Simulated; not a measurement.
# BiPd: stress in a strained cell, part 2 of 2

BiPd is deformed so: equal xx and yy strain of -2 %. What stress and forces result, by LAPW, PAW and all-electron datasets made for the crystal?

DFT PBEsol; a database cell (COD). «Crystal datasets» are all-electron PAW datasets made for this crystal. Earlier steps stand in the parts before.

### Step 5. Datasets made for this crystal

Contents of input.yaml:

```yaml
crystal:
  lattice:
    - [4.1454010787, 0.0, 0.0]
    - [-2.0727005394, 3.5900226431, 0.0]
    - [0.0, 0.0, 5.69]
  atoms:
    - { symbol: Bi, position: [0.3333333333, 0.6666666667, 0.25] }
    - { symbol: Bi, position: [0.6666666667, 0.3333333333, 0.75] }
    - { symbol: Pd, position: [0.0, 0.0, 0.0] }
    - { symbol: Pd, position: [0.0, 0.0, 0.5] }
kpoints:
  mp_grid: { grid: [9, 9, 6] }
scf:
  occupations: { method: fermi_dirac, width: 0.03 }
hamiltonian:
  xc: pbesol
  pseudopotentials: { kind: all_electron, datasets: crystal }
output:
  forces: true
  stress: true
  eigenvalues: true
  efg: { contact_densities: true }
```

On the command line:

```
$ dft run input.yaml --threads 1 --pin off --max-ram 4096MiB --backend cpu --events-out ev --progress --plain --runs-dir out
```

The log of the run:

```text
hamiltonian.pseudopotentials.datasets: crystal makes datasets for this crystal and solves the spheres of its atoms anew in each pass: cutoff 260.0 eV, the density's 1040.0 eV; for an error of 0.50 meV an atom under PBE, 2.0 meV for the cell; an energy difference from a run of another recipe may be off by several times the error for the cell, under r2SCAN by more, where some 0.1 meV an atom stays at smaller errors; Pd in spheres of 1.376 Å, 10 of its electrons in bands, 8 on its site; Bi in spheres of 1.376 Å, 15 of its electrons in bands; only band paths and densities of states list, in semicore columns, the levels of the semicore shells that are solved separately: 4s of Pd, 4p of Pd
band count auto-derived: 31 (N_el = 50.0; filled up to band 25; 30 by the electrons, moments and atoms)
Pd, Bi: output.efg is read without spin–orbit coupling, which moves field gradients at and beside such atoms by some per cent and up to a factor of two; PAW files take it under magnetization.noncollinear and magnetization.spin_orbit
Engine: dft
Pseudopotentials: kind: all_electron
Pseudopotential: Bi, paw, valence charge 15, recommended cutoff 260 eV (normal), Koelling and Harmon's equation, gaussian nucleus
Pseudopotential: Pd, paw, valence charge 18, recommended cutoff 260 eV (normal), Koelling and Harmon's equation, gaussian nucleus
Functional definition: PBEsol
  exchange = pbesol_x
  correlation = pbesol_c
Crystal: 4 atoms, lattice volume = 84.679 Å³
Basis set: ecut = 260 eV, 795 PW (Γ), exchange–correlation on 48×48×60 points (8 copies of the dense FFT grid, shifted against one another)
Bands: 31, of which v1, the nominal top of the filled ones, is band 25 counted from 1 (24 counted from 0)
Symmetry: 24 space group operations
Space group: P63/mmc (ITA 194), of the structure as read, at distance tolerance 4.4e-5 Å
k-points: 48 of 486
Non-local potential: Bi, projectors of the file, l = 0: 1, l = 1: 1, l = 2: 2
Non-local potential: Pd, projectors of the file, l = 0: 1, l = 1: 1, l = 2: 2
PAW form: soft (Blöchl's): semilocal exchange-correlation on the pseudo side does not see the compensation charge
PAW one-centre angular grid: Bi, 590 points (default); XC on its mesh's 1809 points in the sphere
PAW one-centre angular grid: Pd, 590 points (default); XC on its mesh's 1877 points in the sphere
Initial density: superposition of atomic densities (neutral atoms: chi_scale 0, normalization atom)
Initial wavefunctions: pseudopotential atomic-orbital guess
Functional: x = pbesol(κ = 0.804, μ = 0.12345679012345678), c = pbesol(β = 0.046)
iter 1 solved again at ethr=2.26e-3 eV; its pass at ethr=1.00e-1 eV (dr2=1.13e0 eV) is discarded
SCF iter   1: F=—  HF=-1445585.432196 eV  |F-HF|=—  |Δ(HF+E_count)|=         —  Δρ=4.04e-2  dr2=1.21e0  ethr=2.26e-3  ⟨swp⟩=4.2  Hψ=7985  notcnv=0
preconditioner: auto → Kerker (q_TF=auto, 2.499 Å⁻¹)  [metal: Δε(μ)=0.057 eV  Ē_g=15.251 eV  σ=0.030 eV  W_gap=0.37  n_scr=22 (ndim 8)  ℏωp=28.5 eV  f_vac=0.000  D(μ)=2.79/eV (n_scr^D=22)]
SCF iter   2: F=—  HF=-1445585.263829 eV  |F-HF|=—  |Δ(HF+E_count)|=   1.68e-1  Δρ=1.79e-2  dr2=2.91e-1  ethr=2.26e-3  ⟨swp⟩=2.1  Hψ=2980  notcnv=0
preconditioner: auto → Resta (q_TF=auto, 2.499 Å⁻¹)  ε∞=4.5  [insulator: Δε(μ)=0.157 eV  Ē_g=15.315 eV  σ=0.030 eV  W_gap=0.59  n_scr=22 (ndim 8)  ℏωp=28.5 eV  f_vac=0.000  D(μ)=2.96/eV (n_scr^D=22)  ε∞_Penn≈4.5]
SCF iter   3: F=—  HF=-1445585.151866 eV  |F-HF|=—  |Δ(HF+E_count)|=   1.12e-1  Δρ=8.59e-3  dr2=5.69e-2  ethr=5.81e-4  ⟨swp⟩=3.0  Hψ=3288  notcnv=0
SCF iter   4: F=—  HF=-1445585.134008 eV  |F-HF|=—  |Δ(HF+E_count)|=   1.79e-2  Δρ=3.45e-3  dr2=1.73e-2  ethr=1.14e-4  ⟨swp⟩=3.1  Hψ=4207  notcnv=0
SCF iter   5: F=—  HF=-1445585.138465 eV  |F-HF|=—  |Δ(HF+E_count)|=   4.46e-3  Δρ=1.31e-3  dr2=2.48e-3  ethr=3.46e-5  ⟨swp⟩=2.4  Hψ=2932  notcnv=0
iter 6 solved again at ethr=3.58e-7 eV; its pass at ethr=4.95e-6 eV (dr2=1.79e-4 eV) is discarded
SCF iter   6: F=—  HF=-1445585.137995 eV  |F-HF|=—  |Δ(HF+E_count)|=   4.70e-4  Δρ=4.52e-4  dr2=1.75e-4  ethr=3.58e-7  ⟨swp⟩=2.1  Hψ=6413  notcnv=0
SCF iter   7: F=—  HF=-1445585.137994 eV  |F-HF|=—  |Δ(HF+E_count)|=   9.80e-7  Δρ=4.29e-4  dr2=1.64e-4  ethr=3.51e-7  ⟨swp⟩=2.0  Hψ=2698  notcnv=0
SCF iter   8: F=—  HF=-1445585.137962 eV  |F-HF|=—  |Δ(HF+E_count)|=   3.16e-5  Δρ=2.79e-5  dr2=8.58e-7  ethr=3.28e-7  ⟨swp⟩=3.0  Hψ=3101  notcnv=0
SCF iter   9: F=-1445585.137963 eV  HF=-1445585.137963 eV  |F-HF|=1.82e-8  |Δ(HF+E_count)|=   7.42e-7  Δρ=8.33e-6  dr2=7.72e-8  ethr=1.72e-9  ⟨swp⟩=3.2  Hψ=3216  notcnv=0
SCF 1 converged in 9 iterations: F = -1445585.137961 eV  dr2 = 7.72e-8
  Residual-converged pass: ⟨swp⟩=3.9  Hψ=3969  notcnv=0  max |occ|·‖R‖ = 6.7e-6 eV (tolerance 6.7e-6 eV)  dr2=7.75e-8  dr2_onsite=4.90e-8  max |Δocc| = 6.5e-10
SCF converged after 9 iterations
Free energy (F): -1445585.137961 eV
Harris-Foulkes:  -1445585.137961 eV  (|F-HF|=1.82e-8)
Internal energy: -1445585.129626 eV  (E = F + TS)
E sigma→0 (E₀):  -1445585.133793 eV
Entropy (-TS):   -0.008334 eV (-2.084 meV/atom)
Past the cutoff: the bands carry plane waves up to 1.75 times it, of which those up to 1.5 times it add -0.000365 eV an atom, each by itself; the spheres take 0.000590 eV an atom off the energy for waves past 1.75 times it
By the cutoff:   a pressure is off by up to 0.010 GPa (1.2 times the spheres' own share and the shells' term, over an atom's volume, and 0.004 GPa: a bound that held against runs at twice the plane waves)
Past the cutoffs: a stress includes 0.0013 GPa for waves and charges beyond them, in addition to the slope of what the spheres take
In the spheres:  the bands' charges fall short by 3.8e-7 e at most (sound up to 1e-3), those of shells solved beside the bands by 4.6e-7 e (sound up to 5e-4)
Fermi energy:    19.441923 eV
--- Per-component energies (eV) ---
  The terms above E_closure are by the made datasets' own strengths, without shells solved beside the bands.
--- Forces (eV/Å), atoms counted from 1 ---
  atom   1  Bi     0.00000000    -0.00000000     0.00000000
  atom   2  Bi    -0.00000000     0.00000000     0.00000000
  atom   3  Pd    -0.00000000    -0.00000000    -0.00000000
  atom   4  Pd     0.00000000    -0.00000000     0.00000000
  max |Σ_I F_I| component: 1.71e-30 eV/Å
--- Stress (GPa, compression-positive) ---
        5.670085       0.000000       0.000000
        0.000000       5.670085       0.000000
        0.000000       0.000000       3.566606
  P = ⅓ Tr σ = 4.9689 GPa (49.689 kbar)
  It holds what live shells' own plane waves past their cutoff add
--- PAW observables at the nuclei: V_zz in 10²¹ V/m², potentials from the cell's mean, atoms counted from 1 ---
  atom   1  Bi V_zz =    +7.614288   η = 0.0000   by run symmetry: allowed
            electrostatic potential = -17833.508675 V   contact ρ = 17870888.994143 e/Å³
  atom   2  Bi V_zz =    +7.614288   η = 0.0000   by run symmetry: allowed
            electrostatic potential = -17833.508675 V   contact ρ = 17870888.994143 e/Å³
  atom   3  Pd V_zz =    -4.759442   η = 0.0000   by run symmetry: allowed
            electrostatic potential = -7251.238828 V   contact ρ = 864346.425622 e/Å³
  atom   4  Pd V_zz =    -4.759442   η = 0.0000   by run symmetry: allowed
            electrostatic potential = -7251.238828 V   contact ρ = 864346.425622 e/Å³
--- Band table (eV; the first three rows and the last of 48) ---
  k-point 0: bands = ["-3.4764", "-3.4764", "-3.4357", "-3.4357", "-3.4235", "-3.4235", "-3.4207", "-3.4075", "-3.3838", "-3.3838", "6.2536", "9.0489", "13.4412", "14.4684", "14.4684", "14.9206", "15.7961", "15.7961", "16.3263", "16.3263", "17.1573", "17.1573", "19.3242", "20.4041", "20.4041", "22.4356", "22.5468", "22.8341", "22.8341"]
  k-point 1: bands = ["-3.4725", "-3.4725", "-3.4372", "-3.4372", "-3.4221", "-3.4221", "-3.4196", "-3.4082", "-3.3877", "-3.3877", "6.3739", "8.7095", "13.9046", "14.5669", "14.5669", "15.0460", "15.8616", "15.8616", "16.1773", "16.1773", "16.9886", "16.9886", "19.0111", "20.6868", "20.6868", "21.3058", "22.7505", "22.7505", "22.7832"]
  k-point 2: bands = ["-3.4625", "-3.4625", "-3.4421", "-3.4421", "-3.4175", "-3.4175", "-3.4168", "-3.4102", "-3.3978", "-3.3978", "6.7277", "8.0022", "14.8512", "14.8512", "14.8724", "15.3513", "15.7768", "15.7768", "16.0477", "16.0477", "16.6563", "16.6563", "18.4802", "19.7256", "21.3189", "21.3189", "22.4766", "22.4766", "23.6073"]
  k-point 47: bands = ["-3.4543", "-3.4543", "-3.4358", "-3.4358", "-3.4144", "-3.4144", "-3.4117", "-3.4117", "-3.3756", "-3.3756", "8.3170", "8.3170", "14.2254", "14.2254", "15.0931", "15.0931", "15.4708", "15.4708", "16.3711", "16.3711", "16.4483", "16.4483", "17.2023", "17.2023", "17.7483", "17.7483", "23.5363", "23.5363", "25.6450"]
```

Run time: 13 s. Hardware: 1 thread of Intel Xeon 6975P-C (Granite Rapids), shared host; peak memory 0.84 GiB.

Result: pressure 4.97 GPa; no gap; Vzz Bi1 7.61 (η = 0.00), Pd3 -4.76 (η = 0.00) (10²¹ V/m²).

### Step 6. Side by side

Stress (GPa, compression positive):

```
          method    xx    yy    zz    yz    xz    xy
            LAPW  5.67  5.67  3.57  0.00  0.00  0.00
             PAW  5.66  5.66  3.57  0.00  0.00  0.00
crystal datasets  5.67  5.67  3.57  0.00  0.00  0.00
```

| method | pressure (GPa) | Vzz Bi1 (10²¹ V/m²) | Vzz Pd3 (10²¹ V/m²) | SCF cycles, by the record's count |
| --- | --- | --- | --- | --- |
| LAPW | 4.97 | – | – | 8 |
| PAW | 4.97 | 7.57 | -4.87 | 6 |
| crystal datasets | 4.97 | 7.61 | -4.76 | 9 |

### Step 7. Outcome

This closing draws on all 2 parts.

| quantity | value |
| --- | --- |
| pressure | LAPW 4.97, PAW 4.97, crystal datasets 4.97 GPa |
| largest shear or deviatoric stress (LAPW) | 1.40 GPa |

**Reading.** The largest part of the stress beyond the pressure is 1.40 GPa in size, in the zz component; the atoms are carried along and not relaxed. No run of the undeformed cell stands beside it, so pressure and stress hold what the given cell had before the change, as far as its symmetry allows. PAW: stress within 0.01 GPa of LAPW. Crystal datasets: stress within 0.01 GPa of LAPW. Spin-orbit coupling is left out, though the cell holds Bi; in elements this heavy it can shift bands and gaps by tenths of an eV.
